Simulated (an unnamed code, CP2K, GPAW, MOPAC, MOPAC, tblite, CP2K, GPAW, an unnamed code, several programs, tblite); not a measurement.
# InGaN2: cheap methods against density-functional theory

Aim: run InGaN2 through methods of unlike cost and see what each gets.

Program: MOPAC, tblite, CP2K, GPAW, the unnamed code (versions at each run). Level of theory: no spin polarisation, static lattice; gaps from single points on the cell relaxed beforehand with r²SCAN. These are calculated values, not measurements.

### Step 1. The starting structure

It takes space group P3m1 (No. 156, trigonal). Conventional cell: a = 3.359 Å, b = 3.359 Å, c = 5.505 Å, α = 90.00°, β = 90.00°, γ = 120.00°. Around In (site symmetry 3m) lie 4 N at 2.10 to 2.18 Å. Ga (site symmetry 3m) is surrounded by 4 N at 1.92 to 2.03 Å. N (site symmetry 3m) is surrounded by 1 Ga at 1.92 Å and 3 In at 2.10 Å. Around N (site symmetry 3m) lie 3 Ga at 2.03 Å and 1 In at 2.18 Å.

As a file:

```
CELL_PARAMETERS angstrom
3.35939 0.00000 0.00000
-1.67969 2.90931 0.00000
0.00000 0.00000 5.50482
ATOMIC_POSITIONS crystal
In 0.00000 0.00000 0.99763
Ga 0.66667 0.33333 0.49548
N 0.66667 0.33333 0.14620
N 0.00000 0.00000 0.60229
```

The structure type (database structure) is imposed and need not be the compound's stable one.

### Step 2. PM7 (semi-empirical, MOPAC 23.2.5)

The gap of PM6 and PM7 is a difference of Hartree-Fock-like orbital energies, with no screening; it often comes out too large, and it hangs on the parameters.

Contents of run.mop:

```
PM7 1SCF GRADIENTS AUX(PRECISION=6) THREADS=1
crystal as a cluster of 3x3x2 conventional cells

In -0.000000 1 0.000000 1 5.491793 1
Ga 1.679693 1 0.969771 1 2.727525 1
N 1.679693 1 0.969771 1 0.804809 1
N -0.000000 1 0.000000 1 3.315477 1
In -0.000000 1 0.000000 1 10.996616 1
Ga 1.679693 1 0.969771 1 8.232348 1
N 1.679693 1 0.969771 1 6.309632 1
N -0.000000 1 0.000000 1 8.820299 1
In -1.679693 1 2.909313 1 5.491793 1
Ga 0.000000 1 3.879084 1 2.727525 1
N 0.000000 1 3.879084 1 0.804809 1
N -1.679693 1 2.909313 1 3.315477 1
In -1.679693 1 2.909313 1 10.996616 1
Ga 0.000000 1 3.879084 1 8.232348 1
N 0.000000 1 3.879084 1 6.309632 1
N -1.679693 1 2.909313 1 8.820299 1
In -3.359385 1 5.818626 1 5.491793 1
Ga -1.679693 1 6.788397 1 2.727525 1
N -1.679693 1 6.788397 1 0.804809 1
N -3.359385 1 5.818626 1 3.315477 1
In -3.359385 1 5.818626 1 10.996616 1
Ga -1.679693 1 6.788397 1 8.232348 1
N -1.679693 1 6.788397 1 6.309632 1
N -3.359385 1 5.818626 1 8.820299 1
In 3.359385 1 -0.000000 1 5.491793 1
Ga 5.039078 1 0.969771 1 2.727525 1
N 5.039078 1 0.969771 1 0.804809 1
N 3.359385 1 -0.000000 1 3.315477 1
In 3.359385 1 -0.000000 1 10.996616 1
Ga 5.039078 1 0.969771 1 8.232348 1
N 5.039078 1 0.969771 1 6.309632 1
N 3.359385 1 -0.000000 1 8.820299 1
In 1.679693 1 2.909313 1 5.491793 1
Ga 3.359385 1 3.879084 1 2.727525 1
N 3.359385 1 3.879084 1 0.804809 1
N 1.679693 1 2.909313 1 3.315477 1
In 1.679693 1 2.909313 1 10.996616 1
Ga 3.359385 1 3.879084 1 8.232348 1
N 3.359385 1 3.879084 1 6.309632 1
N 1.679693 1 2.909313 1 8.820299 1
In 0.000000 1 5.818626 1 5.491793 1
Ga 1.679693 1 6.788397 1 2.727525 1
N 1.679693 1 6.788397 1 0.804809 1
N 0.000000 1 5.818626 1 3.315477 1
In 0.000000 1 5.818626 1 10.996616 1
Ga 1.679693 1 6.788397 1 8.232348 1
N 1.679693 1 6.788397 1 6.309632 1
N 0.000000 1 5.818626 1 8.820299 1
In 6.718770 1 -0.000000 1 5.491793 1
Ga 8.398463 1 0.969771 1 2.727525 1
N 8.398463 1 0.969771 1 0.804809 1
N 6.718770 1 -0.000000 1 3.315477 1
In 6.718770 1 -0.000000 1 10.996616 1
Ga 8.398463 1 0.969771 1 8.232348 1
N 8.398463 1 0.969771 1 6.309632 1
N 6.718770 1 -0.000000 1 8.820299 1
In 5.039078 1 2.909313 1 5.491793 1
Ga 6.718770 1 3.879084 1 2.727525 1
N 6.718770 1 3.879084 1 0.804809 1
N 5.039078 1 2.909313 1 3.315477 1
In 5.039078 1 2.909313 1 10.996616 1
Ga 6.718770 1 3.879084 1 8.232348 1
N 6.718770 1 3.879084 1 6.309632 1
N 5.039078 1 2.909313 1 8.820299 1
In 3.359385 1 5.818626 1 5.491793 1
Ga 5.039078 1 6.788397 1 2.727525 1
N 5.039078 1 6.788397 1 0.804809 1
N 3.359385 1 5.818626 1 3.315477 1
In 3.359385 1 5.818626 1 10.996616 1
Ga 5.039078 1 6.788397 1 8.232348 1
N 5.039078 1 6.788397 1 6.309632 1
N 3.359385 1 5.818626 1 8.820299 1
Tv 10.078156 1 -0.000000 1 0.000000 1
Tv -5.039078 1 8.727939 1 0.000000 1
Tv 0.000000 1 0.000000 1 11.009645 1
```

Command:

```sh
$ mopac run.mop
```

The log of the run (excerpt; [...] marks lines left out):

```text
[...]
           Empirical Formula: N36 In18 Ga18  =    72 atoms
[...]
     SCF FIELD WAS ACHIEVED
[...]
                                                       MOPAC v23.2.5 Linux
          FINAL HEAT OF FORMATION =       -535.21494 KCAL/MOL =   -2239.33930 KJ/MOL
          H.o.F. per unit cell    =        -29.73416 KCAL, for 18 unit cells, unit cell = N2 In1 Ga1
          GRADIENT NORM           =        403.36883          =       47.53748 PER ATOM
          IONIZATION POTENTIAL    =          7.436197 EV
          HOMO LUMO ENERGIES (EV) =         -7.436 -1.955
          NO. OF FILLED LEVELS    =        144
          MOLECULAR WEIGHT        =       3826.2312         POINT GROUP:  C1
          VOLUME OF UNIT CELL     =        968.425 CUBIC ANGSTROMS
          DENSITY                 =          6.561 GRAMS/CC
                              A   =         10.078 ANGSTROMS
                              B   =         10.078 ANGSTROMS
                              C   =         11.010 ANGSTROMS
[...]
                             CARTESIAN COORDINATES
   1   In       -0.000000000     0.000000000     5.491793000
   2   Ga        1.679693000     0.969771000     2.727525000
   3    N        1.679693000     0.969771000     0.804809000
   4    N       -0.000000000     0.000000000     3.315477000
   5   In       -0.000000000     0.000000000    10.996616000
   6   Ga        1.679693000     0.969771000     8.232348000
   7    N        1.679693000     0.969771000     6.309632000
   8    N       -0.000000000     0.000000000     8.820299000
   9   In       -1.679693000     2.909313000     5.491793000
  10   Ga        0.000000000     3.879084000     2.727525000
  11    N        0.000000000     3.879084000     0.804809000
  12    N       -1.679693000     2.909313000     3.315477000
  13   In       -1.679693000     2.909313000    10.996616000
[...]
              NET ATOMIC CHARGES AND DIPOLE CONTRIBUTIONS
  ATOM NO.   TYPE          CHARGE      No. of ELECS.   s-Pop       p-Pop
    1         In           0.804588        2.1954     0.47284     1.72257
    2         Ga           0.705589        2.2944     0.97885     1.31556
    3          N          -0.759239        5.7592     1.65724     4.10200
    4          N          -0.751298        5.7513     1.69782     4.05348
    5         In           0.804593        2.1954     0.47286     1.72255
    6         Ga           0.705591        2.2944     0.97883     1.31558
    7          N          -0.759243        5.7592     1.65722     4.10202
    8          N          -0.751303        5.7513     1.69782     4.05348
    9         In           0.804553        2.1954     0.47284     1.72261
   10         Ga           0.705784        2.2942     0.97876     1.31546
   11          N          -0.759616        5.7596     1.65723     4.10239
   12          N          -0.751156        5.7512     1.69786     4.05330
[...]
 * JOB ENDED NORMALLY *
[...]
```

Hardware: 1 thread of Arm Neoverse V2, shared host.

Gap 5.48 eV. The 72 atoms of the cluster fold only a few k-points onto the zone centre, so gap and energy may not be converged in the cluster's size.

Further single points at scaled volumes (the reference cell, shape and fractional coordinates held; logs not shown):

| volume (Å³/atom) | energy (meV/atom, from the lowest) |
| --- | --- |
| 11.84 | 255.1 |
| 12.64 | 68.4 |
| 13.45 | 0.0 |
| 14.26 | 20.2 |
| 15.06 | 109.5 |

A third-order Birch-Murnaghan fit gives V₀ = 13.64 Å³ an atom and B₀ = 280 GPa, with shape and fractional coordinates held.

### Step 3. PBE/DZVP (small basis, CP2K 2026.2)

A small atomic basis brings errors of its own in gap and pressure, and the grid adds noise to the pressure.

Contents of run.inp:

```
&GLOBAL
 PROJECT run
 RUN_TYPE ENERGY_FORCE
 PRINT_LEVEL LOW
&END GLOBAL
&FORCE_EVAL
 METHOD QS
 STRESS_TENSOR ANALYTICAL
 &DFT
  BASIS_SET_FILE_NAME BASIS_MOLOPT
  POTENTIAL_FILE_NAME GTH_POTENTIALS
  &QS
   EXTRAPOLATION USE_GUESS
  &END QS
  &MGRID
   CUTOFF 500
   REL_CUTOFF 50
  &END MGRID
  &XC
   &XC_FUNCTIONAL PBE
   &END XC_FUNCTIONAL
  &END XC
  &KPOINTS
   SCHEME MONKHORST-PACK 5 5 5
   SYMMETRY F
   FULL_GRID F
  &END KPOINTS
  &SCF
   ADDED_MOS 10
   EPS_SCF 1e-6
   MAX_SCF 80
   &DIAGONALIZATION
   &END DIAGONALIZATION
   &MIXING
    METHOD BROYDEN_MIXING
    ALPHA 0.3
   &END MIXING
   &SMEAR
    METHOD FERMI_DIRAC
    ELECTRONIC_TEMPERATURE [K] 232
   &END SMEAR
   &PRINT
    &ITERATION_INFO
    &END ITERATION_INFO
   &END PRINT
  &END SCF
  &PRINT
   &BAND_STRUCTURE
    FILE_NAME bands.bs
    ADDED_MOS 6
    &KPOINT_SET
     UNITS B_VECTOR
     SPECIAL_POINT 0.00000000 0.00000000 0.00000000
     NPOINTS 0
    &END KPOINT_SET
    &KPOINT_SET
     UNITS B_VECTOR
     SPECIAL_POINT 0.50000000 0.00000000 0.00000000
     NPOINTS 0
    &END KPOINT_SET
    &KPOINT_SET
     UNITS B_VECTOR
     SPECIAL_POINT 0.33333333 0.33333333 0.00000000
     NPOINTS 0
    &END KPOINT_SET
    &KPOINT_SET
     UNITS B_VECTOR
     SPECIAL_POINT 0.00000000 0.00000000 0.50000000
     NPOINTS 0
    &END KPOINT_SET
    &KPOINT_SET
     UNITS B_VECTOR
     SPECIAL_POINT 0.50000000 0.00000000 0.50000000
     NPOINTS 0
    &END KPOINT_SET
    &KPOINT_SET
     UNITS B_VECTOR
     SPECIAL_POINT 0.33333333 0.33333333 0.50000000
     NPOINTS 0
    &END KPOINT_SET
    &KPOINT_SET
     UNITS B_VECTOR
     SPECIAL_POINT 0.25000000 0.00000000 0.00000000
     NPOINTS 0
    &END KPOINT_SET
    &KPOINT_SET
     UNITS B_VECTOR
     SPECIAL_POINT 0.00000000 0.25000000 0.00000000
     NPOINTS 0
    &END KPOINT_SET
    &KPOINT_SET
     UNITS B_VECTOR
     SPECIAL_POINT 0.00000000 0.00000000 0.25000000
     NPOINTS 0
    &END KPOINT_SET
    &KPOINT_SET
     UNITS B_VECTOR
     SPECIAL_POINT 0.25000000 0.25000000 0.00000000
     NPOINTS 0
    &END KPOINT_SET
    &KPOINT_SET
     UNITS B_VECTOR
     SPECIAL_POINT 0.25000000 0.00000000 0.25000000
     NPOINTS 0
    &END KPOINT_SET
    &KPOINT_SET
     UNITS B_VECTOR
     SPECIAL_POINT 0.00000000 0.25000000 0.25000000
     NPOINTS 0
    &END KPOINT_SET
    &KPOINT_SET
     UNITS B_VECTOR
     SPECIAL_POINT 0.25000000 0.25000000 0.25000000
     NPOINTS 0
    &END KPOINT_SET
   &END BAND_STRUCTURE
  &END PRINT
 &END DFT
 &SUBSYS
  &CELL
   A 3.35938520 0.00000000 0.00000000
   B -1.67969260 2.90931292 0.00000000
   C -0.00000000 0.00000000 5.50482244
  &END CELL
  &COORD
   SCALED
   In -0.00000000 -0.00000000 0.99763314
   Ga 0.66666667 0.33333333 0.49547921
   N 0.66666667 0.33333333 0.14620078
   N -0.00000000 -0.00000000 0.60228587
  &END COORD
  &KIND In
   BASIS_SET DZVP-MOLOPT-SR-GTH
   POTENTIAL GTH-PBE
  &END KIND
  &KIND Ga
   BASIS_SET DZVP-MOLOPT-SR-GTH
   POTENTIAL GTH-PBE
  &END KIND
  &KIND N
   BASIS_SET DZVP-MOLOPT-SR-GTH
   POTENTIAL GTH-PBE
  &END KIND
 &END SUBSYS
 &PRINT
  &STRESS_TENSOR
  &END STRESS_TENSOR
  &FORCES
  &END FORCES
 &END PRINT
&END FORCE_EVAL
```

Command:

```sh
$ cp2k.psmp -i run.inp
```

The log of the run (excerpt; [...] marks lines left out):

```text
[...]
 CP2K| version string:                                       CP2K version 2026.2
[...]
                             - Atoms:                                          4
[...]
                             - Spherical basis functions:                     76
[...]
 Number of electrons:                                                         36
[...]
     1 NoMix/Diag. 0.30E+00     2.01564140      -151.0349203106 -1.51E+02
[...]
    14 Broy./Diag. 0.30E+00     0.00000052      -150.8143349015  7.58E-06
  *** SCF run converged in    14 steps ***
[...]
  Overlap energy of the core charge distribution:               0.00000000510703
  Self energy of the core charge distribution:               -236.94613643182475
  Core Hamiltonian energy:                                     72.15776314736674
  Hartree energy:                                              36.79822646277245
  Exchange-correlation energy:                                -22.82418803686106
  Electronic entropic energy:                                  -0.00000004806424
  Fermi energy:                                                 0.24215533215345
  Total energy:                                              -150.81433490150494
  Total energy (extrapolated to T->0):                       -150.81433487747282
[...]
 ENERGY| Total FORCE_EVAL ( QS ) energy [hartree]           -150.814333832646867
 FORCES| Atomic forces [hartree/bohr]
 FORCES|   Atom     x               y               z               |f|
 FORCES|      1  1.93058332E-06 -1.11765529E-06 -3.34882245E-03   3.34882320E-03
 FORCES|      2  2.59230195E-05 -1.49267168E-05  3.19549593E-03   3.19563594E-03
 FORCES|      3  1.09240472E-07 -2.51103419E-08  1.65739159E-04   1.65739197E-04
 FORCES|      4  9.98262579E-05 -5.77096263E-05 -4.78606829E-04   4.92300903E-04
 FORCES| Sum     1.27789101E-04 -7.37791087E-05 -4.66194189E-04
 FORCES| Total atomic force                                       4.88989195E-04
[...]
```

Hardware: 2 threads of Arm Neoverse V2, shared host.

Gap 0.35 eV; pressure 7.3 GPa.

Further single points at scaled volumes (the reference cell, shape and fractional coordinates held; logs not shown):

| volume (Å³/atom) | energy (meV/atom, from the lowest) |
| --- | --- |
| 11.84 | 214.8 |
| 12.64 | 77.4 |
| 13.45 | 11.8 |
| 14.26 | 0.0 |
| 15.06 | 25.7 |

A third-order Birch-Murnaghan fit gives V₀ = 14.08 Å³ an atom and B₀ = 142 GPa, with shape and fractional coordinates held.

### Step 4. PBE/single-zeta (small basis, GPAW 26.7.0)

Contents of run.py:

```python
import json
from ase import Atoms
from gpaw import GPAW, PW, FermiDirac

atoms = Atoms(['In', 'Ga', 'N', 'N'],
              cell=[[3.359385, -0.0, -0.0], [-1.679693, 2.909313, 0.0], [-0.0, 0.0, 5.504822]],
              scaled_positions=[[-0.0, -0.0, 0.997633], [0.666667, 0.333333, 0.495479], [0.666667, 0.333333, 0.146201], [-0.0, -0.0, 0.602286]],
              pbc=True)
calc = GPAW(mode='lcao', basis='sz(dzp)', h=0.2, xc='PBE', kpts={'size': (6, 6, 4), 'gamma': True},
            occupations=FermiDirac(0.02), maxiter=100, legacy_gpaw=True, txt='gpaw.txt')
atoms.calc = calc
res = {'energy': atoms.get_potential_energy(force_consistent=True)}
res['electrons'] = calc.get_number_of_electrons()
res['k'] = calc.get_ibz_k_points().tolist()
res['levels'] = [calc.get_eigenvalues(kpt=i).tolist() for i in range(len(res['k']))]
points = [[0.0, 0.0, 0.0], [0.5, 0.0, 0.0], [0.333333, 0.333333, 0.0], [0.0, 0.0, 0.5], [0.5, 0.0, 0.5], [0.333333, 0.333333, 0.5]]
bands = calc.fixed_density(kpts=points, symmetry='off', txt='bands.txt')
res['points'] = [bands.get_eigenvalues(kpt=i).tolist() for i in range(len(points))]
json.dump(res, open('results.json', 'w'))
print('free energy (eV):', round(res['energy'], 5))
```

Command:

```sh
$ python run.py
```

The log of the run (excerpt; [...] marks lines left out):

```text
[...]
    cutoffs:
[...]
  Total Charge: 0.000000
[...]
Number of atoms: 4
[...]
Number of bands in calculation: 20
Number of valence electrons: 26
[...]
iter:   1   -22.822018        c
[...]
iter:   8   -20.087471c       c -4.05c
Converged after 8 iterations.
Dipole moment: (0.789590, -3.314774, -1.658070) |e|*Ang
Energy contributions relative to reference atoms: (reference = -215823.534198)
Kinetic:       +107.604364
Potential:      -95.724474
External:        +0.000000
XC:             -33.080983
Entropy (-ST):   -0.000001
Local:           +1.113622
SIC:             +0.000000
--------------------------
Free energy:    -20.087471
Extrapolated:   -20.087471
[...]
 Kpt  Band  Eigenvalues  Occupancy
  0    11      7.06451    1.99993
  0    12      7.07321    1.99990
  0    13      7.45754    0.00017
  0    14     10.71619    0.00000
  1    11      6.94398    2.00000
  1    12      6.95223    2.00000
  1    13      8.79485    0.00000
  1    14     10.68223    0.00000
Fermi level: 7.27041
Gap: 0.384 eV
Transition (v -> c):
  (s=0, k=0, n=12, [0.00, 0.00, 0.00]) -> (s=0, k=0, n=13, [0.00, 0.00, 0.00])
No difference between direct/indirect transitions
free energy (eV): -20.08747
```

It took 45 s on 1 thread of Arm Neoverse V2, shared host; peak memory 0.18 GiB.

Gap 0.38 eV.

### Step 5. PBE/SZV (small basis, CP2K 2026.2)

Contents of run.inp:

```
&GLOBAL
 PROJECT run
 RUN_TYPE ENERGY_FORCE
 PRINT_LEVEL LOW
&END GLOBAL
&FORCE_EVAL
 METHOD QS
 STRESS_TENSOR ANALYTICAL
 &DFT
  BASIS_SET_FILE_NAME BASIS_MOLOPT
  POTENTIAL_FILE_NAME GTH_POTENTIALS
  &QS
   EXTRAPOLATION USE_GUESS
  &END QS
  &MGRID
   CUTOFF 500
   REL_CUTOFF 50
  &END MGRID
  &XC
   &XC_FUNCTIONAL PBE
   &END XC_FUNCTIONAL
  &END XC
  &KPOINTS
   SCHEME MONKHORST-PACK 5 5 5
   SYMMETRY F
   FULL_GRID F
  &END KPOINTS
  &SCF
   ADDED_MOS 10
   EPS_SCF 1e-6
   MAX_SCF 80
   &DIAGONALIZATION
   &END DIAGONALIZATION
   &MIXING
    METHOD BROYDEN_MIXING
    ALPHA 0.3
   &END MIXING
   &SMEAR
    METHOD FERMI_DIRAC
    ELECTRONIC_TEMPERATURE [K] 232
   &END SMEAR
   &PRINT
    &ITERATION_INFO
    &END ITERATION_INFO
   &END PRINT
  &END SCF
  &PRINT
   &BAND_STRUCTURE
    FILE_NAME bands.bs
    ADDED_MOS 6
    &KPOINT_SET
     UNITS B_VECTOR
     SPECIAL_POINT 0.00000000 0.00000000 0.00000000
     NPOINTS 0
    &END KPOINT_SET
    &KPOINT_SET
     UNITS B_VECTOR
     SPECIAL_POINT 0.50000000 0.00000000 0.00000000
     NPOINTS 0
    &END KPOINT_SET
    &KPOINT_SET
     UNITS B_VECTOR
     SPECIAL_POINT 0.33333333 0.33333333 0.00000000
     NPOINTS 0
    &END KPOINT_SET
    &KPOINT_SET
     UNITS B_VECTOR
     SPECIAL_POINT 0.00000000 0.00000000 0.50000000
     NPOINTS 0
    &END KPOINT_SET
    &KPOINT_SET
     UNITS B_VECTOR
     SPECIAL_POINT 0.50000000 0.00000000 0.50000000
     NPOINTS 0
    &END KPOINT_SET
    &KPOINT_SET
     UNITS B_VECTOR
     SPECIAL_POINT 0.33333333 0.33333333 0.50000000
     NPOINTS 0
    &END KPOINT_SET
    &KPOINT_SET
     UNITS B_VECTOR
     SPECIAL_POINT 0.25000000 0.00000000 0.00000000
     NPOINTS 0
    &END KPOINT_SET
    &KPOINT_SET
     UNITS B_VECTOR
     SPECIAL_POINT 0.00000000 0.25000000 0.00000000
     NPOINTS 0
    &END KPOINT_SET
    &KPOINT_SET
     UNITS B_VECTOR
     SPECIAL_POINT 0.00000000 0.00000000 0.25000000
     NPOINTS 0
    &END KPOINT_SET
    &KPOINT_SET
     UNITS B_VECTOR
     SPECIAL_POINT 0.25000000 0.25000000 0.00000000
     NPOINTS 0
    &END KPOINT_SET
    &KPOINT_SET
     UNITS B_VECTOR
     SPECIAL_POINT 0.25000000 0.00000000 0.25000000
     NPOINTS 0
    &END KPOINT_SET
    &KPOINT_SET
     UNITS B_VECTOR
     SPECIAL_POINT 0.00000000 0.25000000 0.25000000
     NPOINTS 0
    &END KPOINT_SET
    &KPOINT_SET
     UNITS B_VECTOR
     SPECIAL_POINT 0.25000000 0.25000000 0.25000000
     NPOINTS 0
    &END KPOINT_SET
   &END BAND_STRUCTURE
  &END PRINT
 &END DFT
 &SUBSYS
  &CELL
   A 3.35938520 0.00000000 0.00000000
   B -1.67969260 2.90931292 0.00000000
   C -0.00000000 0.00000000 5.50482244
  &END CELL
  &COORD
   SCALED
   In -0.00000000 -0.00000000 0.99763314
   Ga 0.66666667 0.33333333 0.49547921
   N 0.66666667 0.33333333 0.14620078
   N -0.00000000 -0.00000000 0.60228587
  &END COORD
  &KIND In
   BASIS_SET SZV-MOLOPT-SR-GTH
   POTENTIAL GTH-PBE
  &END KIND
  &KIND Ga
   BASIS_SET SZV-MOLOPT-SR-GTH
   POTENTIAL GTH-PBE
  &END KIND
  &KIND N
   BASIS_SET SZV-MOLOPT-SR-GTH
   POTENTIAL GTH-PBE
  &END KIND
 &END SUBSYS
 &PRINT
  &STRESS_TENSOR
  &END STRESS_TENSOR
  &FORCES
  &END FORCES
 &END PRINT
&END FORCE_EVAL
```

Command:

```sh
$ cp2k.psmp -i run.inp
```

The log of the run (excerpt; [...] marks lines left out):

```text
[...]
 CP2K| version string:                                       CP2K version 2026.2
[...]
                             - Atoms:                                          4
[...]
                             - Spherical basis functions:                     26
[...]
 Number of electrons:                                                         36
[...]
     1 NoMix/Diag. 0.30E+00     1.35477568      -150.7423815756 -1.51E+02
[...]
    12 Broy./Diag. 0.30E+00     0.00000048      -150.7061180881 -5.84E-06
  *** SCF run converged in    12 steps ***
[...]
  Overlap energy of the core charge distribution:               0.00000000510703
  Self energy of the core charge distribution:               -236.94613643182475
  Core Hamiltonian energy:                                     73.03168132483663
  Hartree energy:                                              36.13046889648252
  Exchange-correlation energy:                                -22.92213184868894
  Electronic entropic energy:                                  -0.00000003403349
  Fermi energy:                                                 0.28086147432499
  Total energy:                                              -150.70611808811904
  Total energy (extrapolated to T->0):                       -150.70611807110228
[...]
 ENERGY| Total FORCE_EVAL ( QS ) energy [hartree]           -150.706118581171495
 FORCES| Atomic forces [hartree/bohr]
 FORCES|   Atom     x               y               z               |f|
 FORCES|      1  1.32168171E-06 -7.39808638E-07 -5.93386251E-03   5.93386271E-03
 FORCES|      2  3.28985372E-05 -1.90400069E-05  5.04773484E-03   5.04787796E-03
 FORCES|      3  1.69604215E-07 -1.81980147E-07  3.20200053E-04   3.20200150E-04
 FORCES|      4  9.84640900E-05 -5.67412904E-05  6.02190661E-05   1.28612157E-04
 FORCES| Sum     1.32853913E-04 -7.67030860E-05 -5.05708549E-04
 FORCES| Total atomic force                                       5.28464438E-04
[...]
```

Gap 0.37 eV; pressure 11.7 GPa.

Further single points at scaled volumes (the reference cell, shape and fractional coordinates held; logs not shown):

| volume (Å³/atom) | energy (meV/atom, from the lowest) |
| --- | --- |
| 11.84 | 290.5 |
| 12.64 | 122.4 |
| 13.45 | 32.0 |
| 14.26 | 0.0 |
| 15.06 | 8.3 |

A third-order Birch-Murnaghan fit gives V₀ = 14.46 Å³ an atom and B₀ = 135 GPa, with shape and fractional coordinates held.

(Part 1 of 2 ends here.)
